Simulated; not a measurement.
**C₂H₂ClIO: single points with varied inputs**

How do the results and run time of C₂H₂ClIO respond when the settings are drawn wide?

The runs use an electronic-structure code, Gaussian basis; the settings change from run to run.

## 1. The relaxed structure

An earlier PBE0-D4 in a triple-zeta def2 set relaxation fixed the geometry. I takes a core potential in def2 sets; no spin-orbit term is included.

SMILES `ClC1(I)CO1`, 7 atoms, charge 0, spin multiplicity 1.

Atoms are counted from 1 here; the program's logs count them from 0.

Bond lengths: Cl1–C2 1.749 Å, C2–I3 2.127 Å, C2–C4 1.454 Å, C2–O5 1.368 Å, C4–O5 1.439 Å, C4–H6 1.085 Å, C4–H7 1.085 Å. Angles: Cl1–C2–I3 112.8°, Cl1–C2–C4 120.2°, Cl1–C2–O5 116.3°, I3–C2–C4 120.1°, I3–C2–O5 116.6°, C4–C2–O5 61.3°, C2–C4–O5 56.4°, C2–C4–H6 118.7°, C2–C4–H7 119.4°, O5–C4–H6 114.7°, O5–C4–H7 115.1°, H6–C4–H7 117.5°, C2–O5–C4 62.3°.

## 2. r2SCAN50/def2-mTZVPP

This run has a grid of angular degree 47, D3(BJ) with three-body dispersion, relativity set to none, the search for lower states set to light.

Contents of in.yaml:

```yaml
crystal:
  periodic: [false, false, false]
  atoms:
    - {symbol: Cl, position_ang: [-1.371847, -1.626722, 0.188298]}
    - {symbol: C, position_ang: [-0.039290, -0.564818, -0.204192]}
    - {symbol: I, position_ang: [1.794309, -1.609027, -0.474436]}
    - {symbol: C, position_ang: [-0.033993, 0.808328, 0.274082]}
    - {symbol: O, position_ang: [-0.306249, 0.441596, -1.090980]}
    - {symbol: H, position_ang: [-0.895336, 1.170664, 0.826138]}
    - {symbol: H, position_ang: [0.913604, 1.311977, 0.435289]}
basis:
  gaussian: {orbitals: def2-mTZVPP, final_grid: {core_spheres: 20, valence_spheres: 16, degree: 47}}
hamiltonian: {xc: {name: r2SCAN50}, dispersion: d3bjatm, pseudopotentials: {relativity: none}}
scf: {lower_state_search: light}
```

Launch:

```bash
dft run in.yaml --threads 4 --pin off --events-out ev --progress --plain --max-ram 10444MiB
```

Log:

```text
Functional definition: r2SCAN50
  name "r2SCAN50"
  cite "Bursch, Neugebauer, Ehlert & Grimme, J. Chem. Phys. 156, 134105 (2022) doi:10.1063/5.0086040"
  cite "Furness, Kaplan, Ning, Perdew & Sun, J. Phys. Chem. Lett. 11, 8208 (2020) doi:10.1021/acs.jpclett.0c02405"
  cite "Furness, Kaplan, Ning, Perdew & Sun, J. Phys. Chem. Lett. 11, 9248 (2020) doi:10.1021/acs.jpclett.0c03077"
  parent r2scan
  parameter a = 0.5
  parameter k0 = 0.174
  parameter k1 = 0.065
  parameter a1 = 4.9479
  exchange = (1 - a)*r2scan_x(k0 = k0, k1 = k1, a1 = a1) + a*exact_x
  correlation = r2scan_c
1438 factors; their error is unknown
mean field evaluation 1: about -24769.5826 eV, gradient 3.3e1 eV
mean field evaluation 2: about -24769.0421 eV, gradient 3.9e1 eV
mean field evaluation 4: about -24771.6733 eV, gradient 1.7e0 eV
mean field evaluation 8: about -24771.6809 eV, gradient 4.3e-2 eV
mean field evaluation 16: about -24772.3441 eV, gradient 6.0e-3 eV
mean field -24772.34408203 eV, -910.3668537167 hartree, gradient 1.5e-5 eV, S^2 0.000000; 0 other end points of the search recorded, 0 dependent functions left out
reference -24772.34408756 eV, -910.3668539200 hartree; 32, 32 occupied and 103, 103 virtual orbitals, 1438 factors
Total energy: -24772.41633358 eV, -910.3695089121 hartree
```

It took 4 s on 4 threads of Arm Neoverse V1, shared host; peak memory 0.41 GiB.

## 3. wB97/def2-TZVP

This run has a grid of angular degree 23, high accuracy, the search for lower states set to full.

Changes to in.yaml since step 2:

```diff
@@ -11,4 +11,6 @@
 basis:
-  gaussian: {orbitals: def2-mTZVPP, final_grid: {core_spheres: 20, valence_spheres: 16, degree: 47}}
-hamiltonian: {xc: {name: r2SCAN50}, dispersion: d3bjatm, pseudopotentials: {relativity: none}}
-scf: {lower_state_search: light}
+  gaussian: {orbitals: def2-TZVP, final_grid: {core_spheres: 8, valence_spheres: 7, degree: 23}}
+hamiltonian: {xc: {name: wB97}}
+accuracy: high
+scf: {lower_state_search: full}
+output: {forces: true}
```

Same command.

Log, shortened:

```text
Functional definition: wB97
  name "wB97"
  cite "Chai & Head-Gordon, J. Chem. Phys. 128, 084106 (2008) doi:10.1063/1.2834918"
  cite "Becke, J. Chem. Phys. 107, 8554 (1997) doi:10.1063/1.475007"
[...]
  # The coefficients of nought are those of the uniform gas.
[...]
      + integral(e_c_pw_opposite_spin*poly(b97_u_opposite, 1, cos1, cos2, cos3, cos4))
3441 factors; integrals over basis functions are off by at most 5.5e-9 eV
648 factors; integrals over basis functions are off by at most 2.2e-9 eV
[...]
mean field -24778.29700337 eV, -910.5856195409 hartree, gradient 4.6e-8 eV, S^2 0.000000; 0 other end points of the search recorded, 0 dependent functions left out
[...]
reference -24778.29700256 eV, -910.5856195110 hartree; 32, 32 occupied and 160, 160 virtual orbitals, 3441 factors
Total energy: -24778.29700256 eV, -910.5856195110 hartree
Atom 0 at    -1.371847    -1.626722     0.188298 Å, force     0.036257     0.083118    -0.019851 eV/Å
Atom 1 at    -0.039290    -0.564818    -0.204192 Å, force     0.267424    -0.368287     0.136229 eV/Å
Atom 2 at     1.794309    -1.609027    -0.474436 Å, force    -0.207462     0.117704     0.014552 eV/Å
Atom 3 at    -0.033993     0.808328     0.274082 Å, force    -0.061539    -0.033130    -0.033641 eV/Å
Atom 4 at    -0.306249     0.441596    -1.090980 Å, force    -0.040505     0.159932    -0.116989 eV/Å
Atom 5 at    -0.895336     1.170664     0.826138 Å, force    -0.038736     0.017505     0.020781 eV/Å
Atom 6 at     0.913604     1.311977     0.435289 Å, force     0.044562     0.023157    -0.001081 eV/Å
Dipole moment:     0.116550     0.256616     0.307476 e Å
```

Run time: 10 s. Hardware: 4 threads of Arm Neoverse V1, shared host; peak memory 1.1 GiB.

Largest force 0.475 eV/Å, dipole 2.00 D.

## 4. PBE0-DH/ANO-RCC-VTZP

Changes to in.yaml since step 3:

```diff
@@ -11,6 +11,3 @@
 basis:
-  gaussian: {orbitals: def2-TZVP, final_grid: {core_spheres: 8, valence_spheres: 7, degree: 23}}
-hamiltonian: {xc: {name: wB97}}
-accuracy: high
-scf: {lower_state_search: full}
-output: {forces: true}
+  gaussian: {orbitals: ANO-RCC-VTZP}
+hamiltonian: {xc: {name: PBE0-DH}}
```

Same command.

Log, shortened:

```text
Functional definition: PBE0-DH
  name "PBE0-DH"
  cite "Brémond & Adamo, J. Chem. Phys. 135, 024106 (2011) doi:10.1063/1.3604569"
  cite "Perdew, Burke & Ernzerhof, Phys. Rev. Lett. 77, 3865 (1996) doi:10.1103/PhysRevLett.77.3865"
[...]
1484 factors; integrals over basis functions are off by at most 1.2e-3 eV
[...]
mean field -210314.74855776 eV, -7728.9244530410 hartree, gradient 8.6e-6 eV, S^2 0.000000; 0 other end points of the search recorded, 0 dependent functions left out
26 core orbitals not correlated: weight in the atoms' cores, before any rotation towards them, 1.000 or more for the frozen orbitals, at most 0.000 for the correlated occupied ones
reference -210314.74858657 eV, -7728.9244540998 hartree; 20, 20 occupied and 174, 174 virtual orbitals, 1484 factors
second order -44.66897132 eV of doubles, -0.00000000 eV of singles
Total energy: -210320.33220799 eV, -7729.1296484021 hartree
Relativity: scalar
```

Run time: 15 s. Hardware: 4 threads of Arm Neoverse V1, shared host; peak memory 0.78 GiB.

## 5. BLYP/def2-TZVP

Changes to in.yaml since step 4:

```diff
@@ -11,3 +11,4 @@
 basis:
-  gaussian: {orbitals: ANO-RCC-VTZP}
-hamiltonian: {xc: {name: PBE0-DH}}
+  gaussian: {orbitals: def2-TZVP}
+hamiltonian: {xc: {name: BLYP}}
+output: {forces: true}
```

Launched as before.

Log, shortened:

```text
Functional definition: BLYP
  name "BLYP"
  cite "Becke, Phys. Rev. A 38, 3098 (1988) doi:10.1103/PhysRevA.38.3098"
  cite "Lee, Yang & Parr, Phys. Rev. B 37, 785 (1988) doi:10.1103/PhysRevB.37.785"
[...]
1222 factors; their error is unknown
[...]
mean field -24775.08553772 eV, -910.4676003552 hartree, gradient 2.1e-5 eV, S^2 0.000000; 0 other end points of the search recorded, 0 dependent functions left out
[...]
reference -24775.08587097 eV, -910.4676126019 hartree; 32, 32 occupied and 160, 160 virtual orbitals, 1222 factors
Total energy: -24775.08587097 eV, -910.4676126019 hartree
Atom 0 at    -1.371847    -1.626722     0.188298 Å, force    -0.732766    -0.578014     0.223144 eV/Å
Atom 1 at    -0.039290    -0.564818    -0.204192 Å, force     0.125093    -0.267873     0.264271 eV/Å
Atom 2 at     1.794309    -1.609027    -0.474436 Å, force     0.789671    -0.446213    -0.111250 eV/Å
Atom 3 at    -0.033993     0.808328     0.274082 Å, force     0.147914     0.577828     0.850893 eV/Å
Atom 4 at    -0.306249     0.441596    -1.090980 Å, force    -0.348053     0.462482    -1.425246 eV/Å
Atom 5 at    -0.895336     1.170664     0.826138 Å, force    -0.130193     0.117626     0.129027 eV/Å
Atom 6 at     0.913604     1.311977     0.435289 Å, force     0.148332     0.134165     0.069161 eV/Å
Dipole moment:     0.068994     0.254880     0.280923 e Å
```

Run time: 2.1 s. Hardware: 4 threads of Arm Neoverse V1, shared host.

Largest force 1.538 eV/Å, dipole 1.85 D.

## 6. CAM-B3LYP/x2c-TZVPPall

This run has D3(BJ) with three-body dispersion, high accuracy, the search for lower states set to off.

Changes to in.yaml since step 5:

```diff
@@ -11,4 +11,6 @@
 basis:
-  gaussian: {orbitals: def2-TZVP}
-hamiltonian: {xc: {name: BLYP}}
+  gaussian: {orbitals: x2c-TZVPPall}
+hamiltonian: {xc: {name: CAM-B3LYP}, dispersion: d3bjatm}
+accuracy: high
+scf: {lower_state_search: off}
 output: {forces: true}
```

Same command.

Log, shortened:

```text
Functional definition: CAM-B3LYP
  name "CAM-B3LYP"
  cite "Yanai, Tew & Handy, Chem. Phys. Lett. 393, 51 (2004) doi:10.1016/j.cplett.2004.06.011"
  cite "Iikura, Tsuneda, Yanai & Hirao, J. Chem. Phys. 115, 3540 (2001) doi:10.1063/1.1383587"
  cite "Becke, Phys. Rev. A 38, 3098 (1988) doi:10.1103/PhysRevA.38.3098"
  cite "Lee, Yang & Parr, Phys. Rev. B 37, 785 (1988) doi:10.1103/PhysRevB.37.785"
  cite "Vosko, Wilk & Nusair, Can. J. Phys. 58, 1200 (1980) doi:10.1139/p80-159"
[...]
  # Exact exchange under (alpha + beta erf(omega r))/r, Becke's under what is left of 1/r.
[...]
3833 factors; integrals over basis functions are off by at most 3.2e-8 eV
518 factors; integrals over basis functions are off by at most 1.8e-9 eV
[...]
mean field -210357.26845357 eV, -7730.4870303910 hartree, gradient 7.7e-8 eV, S^2 0.000000; 0 other end points of the search recorded, 0 dependent functions left out
[...]
reference -210357.26847197 eV, -7730.4870310673 hartree; 46, 46 occupied and 177, 177 virtual orbitals, 3833 factors
Total energy: -210357.44179635 eV, -7730.4934006208 hartree
Relativity: scalar
Atom 0 at    -1.371847    -1.626722     0.188298 Å, force    -0.128209    -0.052360     0.028708 eV/Å
Atom 1 at    -0.039290    -0.564818    -0.204192 Å, force     0.151479     0.049803     0.047081 eV/Å
Atom 2 at     1.794309    -1.609027    -0.474436 Å, force     0.028687    -0.008634    -0.014895 eV/Å
Atom 3 at    -0.033993     0.808328     0.274082 Å, force    -0.007663     0.048784     0.100466 eV/Å
Atom 4 at    -0.306249     0.441596    -1.090980 Å, force    -0.030521     0.041437    -0.088446 eV/Å
Atom 5 at    -0.895336     1.170664     0.826138 Å, force     0.097273    -0.031802    -0.058289 eV/Å
Atom 6 at     0.913604     1.311977     0.435289 Å, force    -0.111046    -0.047228    -0.014625 eV/Å
Dipole moment:     0.108070     0.237793     0.309386 e Å
Checks for a lower state left out: stability, starts, cluster_reference, orbital_swaps, neighbouring_geometries, increment
```

Run time: 19 s. Hardware: 4 threads of Arm Neoverse V1, shared host; peak memory 1.5 GiB.

Largest force 0.166 eV/Å, dipole 1.94 D.

## 7. revPBE/def2-TZVPP

Changes to in.yaml since step 6:

```diff
@@ -11,6 +11,4 @@
 basis:
-  gaussian: {orbitals: x2c-TZVPPall}
-hamiltonian: {xc: {name: CAM-B3LYP}, dispersion: d3bjatm}
-accuracy: high
-scf: {lower_state_search: off}
+  gaussian: {orbitals: def2-TZVPP}
+hamiltonian: {xc: {name: revPBE}}
 output: {forces: true}
```

The command is unchanged.

Log, shortened:

```text
Functional definition: revPBE
  name "revPBE"
  cite "Zhang & Yang, Phys. Rev. Lett. 80, 890 (1998) doi:10.1103/PhysRevLett.80.890"
  cite "Perdew, Burke & Ernzerhof, Phys. Rev. Lett. 77, 3865 (1996) doi:10.1103/PhysRevLett.77.3865"
[...]
1290 factors; their error is unknown
[...]
mean field -24775.58599899 eV, -910.4859919674 hartree, gradient 2.3e-5 eV, S^2 0.000000; 0 other end points of the search recorded, 0 dependent functions left out
[...]
reference -24775.58604382 eV, -910.4859936151 hartree; 32, 32 occupied and 181, 181 virtual orbitals, 1290 factors
Total energy: -24775.58604382 eV, -910.4859936151 hartree
Atom 0 at    -1.371847    -1.626722     0.188298 Å, force    -0.517720    -0.436535     0.166746 eV/Å
Atom 1 at    -0.039290    -0.564818    -0.204192 Å, force     0.090318    -0.425699     0.233150 eV/Å
Atom 2 at     1.794309    -1.609027    -0.474436 Å, force     0.575920    -0.333104    -0.071915 eV/Å
Atom 3 at    -0.033993     0.808328     0.274082 Å, force     0.121819     0.477465     0.654052 eV/Å
Atom 4 at    -0.306249     0.441596    -1.090980 Å, force    -0.296767     0.438475    -1.213093 eV/Å
Atom 5 at    -0.895336     1.170664     0.826138 Å, force    -0.195961     0.126235     0.160603 eV/Å
Atom 6 at     0.913604     1.311977     0.435289 Å, force     0.222391     0.153163     0.070456 eV/Å
Dipole moment:     0.057391     0.265302     0.266519 e Å
```

It took 2.3 s on 4 threads of Arm Neoverse V1, shared host; peak memory 0.28 GiB.

Largest force 1.324 eV/Å, dipole 1.83 D.

## 8. PBE-QIDH/x2c-TZVPPall

Options: high accuracy.

Changes to in.yaml since step 7:

```diff
@@ -11,4 +11,4 @@
 basis:
-  gaussian: {orbitals: def2-TZVPP}
-hamiltonian: {xc: {name: revPBE}}
-output: {forces: true}
+  gaussian: {orbitals: x2c-TZVPPall}
+hamiltonian: {xc: {name: PBE-QIDH}}
+accuracy: high
```

Launched as before.

Log, shortened:

```text
Functional definition: PBE-QIDH
  name "PBE-QIDH"
  cite "Brémond, Sancho-García, Pérez-Jiménez & Adamo, J. Chem. Phys. 141, 031101 (2014) doi:10.1063/1.4890314"
  cite "Perdew, Burke & Ernzerhof, Phys. Rev. Lett. 77, 3865 (1996) doi:10.1103/PhysRevLett.77.3865"
[...]
3833 factors; integrals over basis functions are off by at most 3.2e-8 eV
[...]
mean field -210297.70647068 eV, -7728.2981678924 hartree, gradient 4.6e-8 eV, S^2 0.000000; 0 other end points of the search recorded, 0 dependent functions left out
26 core orbitals not correlated: weight in the atoms' cores, before any rotation towards them, 1.000 or more for the frozen orbitals, at most 0.000 for the correlated occupied ones
reference -210297.70647159 eV, -7728.2981679259 hartree; 20, 20 occupied and 177, 177 virtual orbitals, 3833 factors
second order -38.23981307 eV of doubles, -0.00000000 eV of singles
Total energy: -210310.45307595 eV, -7728.7665969960 hartree
Relativity: scalar
```

It took 23 s on 4 threads of Arm Neoverse V1, shared host; peak memory 1.5 GiB.

## 9. B2GP-PLYP/def2-TZVPD

Options: multiplicity 3, the search for lower states set to light.

Changes to in.yaml since step 8:

```diff
@@ -11,4 +11,5 @@
 basis:
-  gaussian: {orbitals: x2c-TZVPPall}
-hamiltonian: {xc: {name: PBE-QIDH}}
-accuracy: high
+  gaussian: {orbitals: def2-TZVPD}
+magnetization: {spin_polarized: true, initial_magnetization: 2}
+hamiltonian: {xc: {name: B2GP-PLYP}}
+scf: {lower_state_search: light}
```

Launched as before.

Log, shortened:

```text
Functional definition: B2GP-PLYP
  name "B2GP-PLYP"
  cite "Karton, Tarnopolsky, Lamère, Schatz & Martin, J. Phys. Chem. A 112, 12868 (2008) doi:10.1021/jp801805p"
  cite "Becke, Phys. Rev. A 38, 3098 (1988) doi:10.1103/PhysRevA.38.3098"
  cite "Lee, Yang & Parr, Phys. Rev. B 37, 785 (1988) doi:10.1103/PhysRevB.37.785"
[...]
1675 factors; integrals over basis functions are off by at most 8.5e-4 eV
[...]
mean field -24745.44365309 eV, -909.3782811869 hartree, gradient 2.8e-7 eV, S^2 2.012699; 2 other end points of the search recorded, 0 dependent functions left out
12 core orbitals not correlated: weight in the atoms' cores, before any rotation towards them, 1.000 or more for the frozen orbitals, at most 0.000 for the correlated occupied ones
reference -24745.44378883 eV, -909.3782861753 hartree; 21, 19 occupied and 204, 206 virtual orbitals, 1675 factors
second order -38.02957852 eV of doubles, -0.00000000 eV of singles
Total energy: -24759.13443710 eV, -909.8814082192 hartree
```

Wall time 68 s (4 threads of Arm Neoverse V1, shared host); peak memory 1.3 GiB.

⟨S²⟩ 2.013.

## 10. PBE-QIDH/def2-SVPD

This run has a grid of angular degree 23, the search for lower states set to light.

Changes to in.yaml since step 9:

```diff
@@ -11,5 +11,4 @@
 basis:
-  gaussian: {orbitals: def2-TZVPD}
-magnetization: {spin_polarized: true, initial_magnetization: 2}
-hamiltonian: {xc: {name: B2GP-PLYP}}
+  gaussian: {orbitals: def2-SVPD, final_grid: {core_spheres: 8, valence_spheres: 7, degree: 23}}
+hamiltonian: {xc: {name: PBE-QIDH}}
 scf: {lower_state_search: light}
```

Launched as before.

Log, shortened:

```text
Functional definition: PBE-QIDH
  name "PBE-QIDH"
  cite "Brémond, Sancho-García, Pérez-Jiménez & Adamo, J. Chem. Phys. 141, 031101 (2014) doi:10.1063/1.4890314"
  cite "Perdew, Burke & Ernzerhof, Phys. Rev. Lett. 77, 3865 (1996) doi:10.1103/PhysRevLett.77.3865"
[...]
1471 factors; integrals over basis functions are off by at most 8.8e-4 eV
[...]
mean field -24740.78381216 eV, -909.2070351912 hartree, gradient 1.6e-6 eV, S^2 0.000000; 0 other end points of the search recorded, 0 dependent functions left out
12 core orbitals not correlated: weight in the atoms' cores, before any rotation towards them, 1.000 or more for the frozen orbitals, at most 0.000 for the correlated occupied ones
reference -24740.78383041 eV, -909.2070358619 hartree; 20, 20 occupied and 109, 109 virtual orbitals, 1471 factors
second order -23.23479886 eV of doubles, -0.00000000 eV of singles
Total energy: -24748.52876336 eV, -909.4916568982 hartree
```

Run time: 2.6 s. Hardware: 4 threads of Arm Neoverse V1, shared host; peak memory 0.39 GiB.

## 11. All runs side by side

```csv
level,charge,multiplicity,geometry,functions,energy (eV),time
r2SCAN50/def2-mTZVPP,0,1,relaxed,135,-24772.416,4 s
wB97/def2-TZVP,0,1,relaxed,192,-24778.297,10 s
PBE0-DH/ANO-RCC-VTZP,0,1,relaxed,220,-210320.332,15 s
BLYP/def2-TZVP,0,1,relaxed,192,-24775.086,2.1 s
CAM-B3LYP/x2c-TZVPPall,0,1,relaxed,223,-210357.442,19 s
revPBE/def2-TZVPP,0,1,relaxed,213,-24775.586,2.3 s
PBE-QIDH/x2c-TZVPPall,0,1,relaxed,223,-210310.453,23 s
B2GP-PLYP/def2-TZVPD,0,3,relaxed,237,-24759.134,68 s
PBE-QIDH/def2-SVPD,0,1,relaxed,141,-24748.529,2.6 s
```

## 12. What came out

| quantity | value |
| --- | --- |
| runs | 9 |
| quickest | BLYP/def2-TZVP, 2.1 s |
| slowest | B2GP-PLYP/def2-TZVPD, 68 s |
| spread of total energies, same state and geometry | 185608.9 eV |
| dipole, same state and geometry | 1.83 to 2.00 D |

What this shows: B2GP-PLYP/def2-TZVPD took 32 times as long as BLYP/def2-TZVP. The jobs differ in tasks and options as well as level. Total energies at one charge and spin differ by 185609 eV between levels, so only differences within one level mean anything. Some of these runs are scalar-relativistic and others not, which shifts the totals of all-electron atoms past neon by several eV an atom and more; core potentials, where a basis has them, take the core out of the total altogether. At the PBE0-D4/def2-TZVP geometry and in the same state, the sound runs without point charges leave forces up to 1.54 eV/Å (BLYP/def2-TZVP). At that geometry and state the dipole changes by 10 % between the lowest and highest value.
